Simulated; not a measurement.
**YbB2: convergence with k mesh**

Input of the first run (k mesh 3 × 3 × 2); the others differ in this setting and in those tied to it:

input.yaml

```yaml
crystal:
  lattice:
    - [3.2503, 0.0, 0.0]
    - [-1.62515, 2.8148423699, 0.0]
    - [0.0, 0.0, 3.7315]
  atoms:
    - { symbol: Yb, position: [0.0, 0.0, 0.0], spin: 1.0 }
    - { symbol: B, position: [0.6666666667, 0.3333333333, 0.5] }
    - { symbol: B, position: [0.3333333333, 0.6666666667, 0.5] }
hamiltonian:
  xc: pbe
  pseudopotentials: { kind: paw, level: accurate }
magnetization:
  spin_polarized: true
kpoints:
  mp_grid: { grid: [3, 3, 2] }
scf:
  occupations: { method: cold, width: 0.1 }
output:
  forces: true
  stress: true
  eigenvalues: true
```

Potentials or basis: built-in PAW earlier set.

Launch:

```sh
$ dft run input.yaml --threads 2 --pin off --max-ram 5632MiB --backend cpu --events-out ev --progress --plain --runs-dir out
```

Hardware: 2 threads of Arm Neoverse V2 (shared host).

```
      k mesh  energy less the tightest run, at zero smearing (meV/atom)  pressure (GPa)  absolute moment (μB)  SCF cycles  CPU time (s)  peak memory (GiB)
   3 × 3 × 2                                                     110.32            1.66                  0.40          24           5.9               0.43
   4 × 4 × 3                                                      23.91            2.37                  0.00          46            27               0.44
   5 × 5 × 4                                                      19.63            2.60                  0.38          17           8.1               0.46
   7 × 7 × 5                                                       6.31            2.64                  0.00          28            19               0.52
   8 × 8 × 7                                                       2.94            2.47                  0.00          25            27               0.59
 11 × 11 × 8                                                       0.90            2.36                  0.00          29            57               0.74
13 × 13 × 10                                                      -0.26            2.27                  0.00          29            92               0.92
15 × 15 × 12                                                       0.00            2.27                  0.00          32           140                1.2
```

Against the tightest run, the energy stays within 1 meV/atom from 11 × 11 × 8 on; the pressure stays within 0.1 GPa from 11 × 11 × 8 on; the absolute moment stays within 0.02 μB from 7 × 7 × 5 on. Meshes of other sizes hit other points, so gaps and Fermi surfaces needn't settle smoothly. The tightest run that finished is the yardstick and may itself not be fully converged.

Caveat, for the tightest run too: spin-orbit coupling is left out, which moves the levels of the heavy elements; without U or exact exchange the f levels are misplaced, which can close gaps and shift moments and volumes; the starting moments weren't kept. The state reached can hang on the start; a lower one may exist.
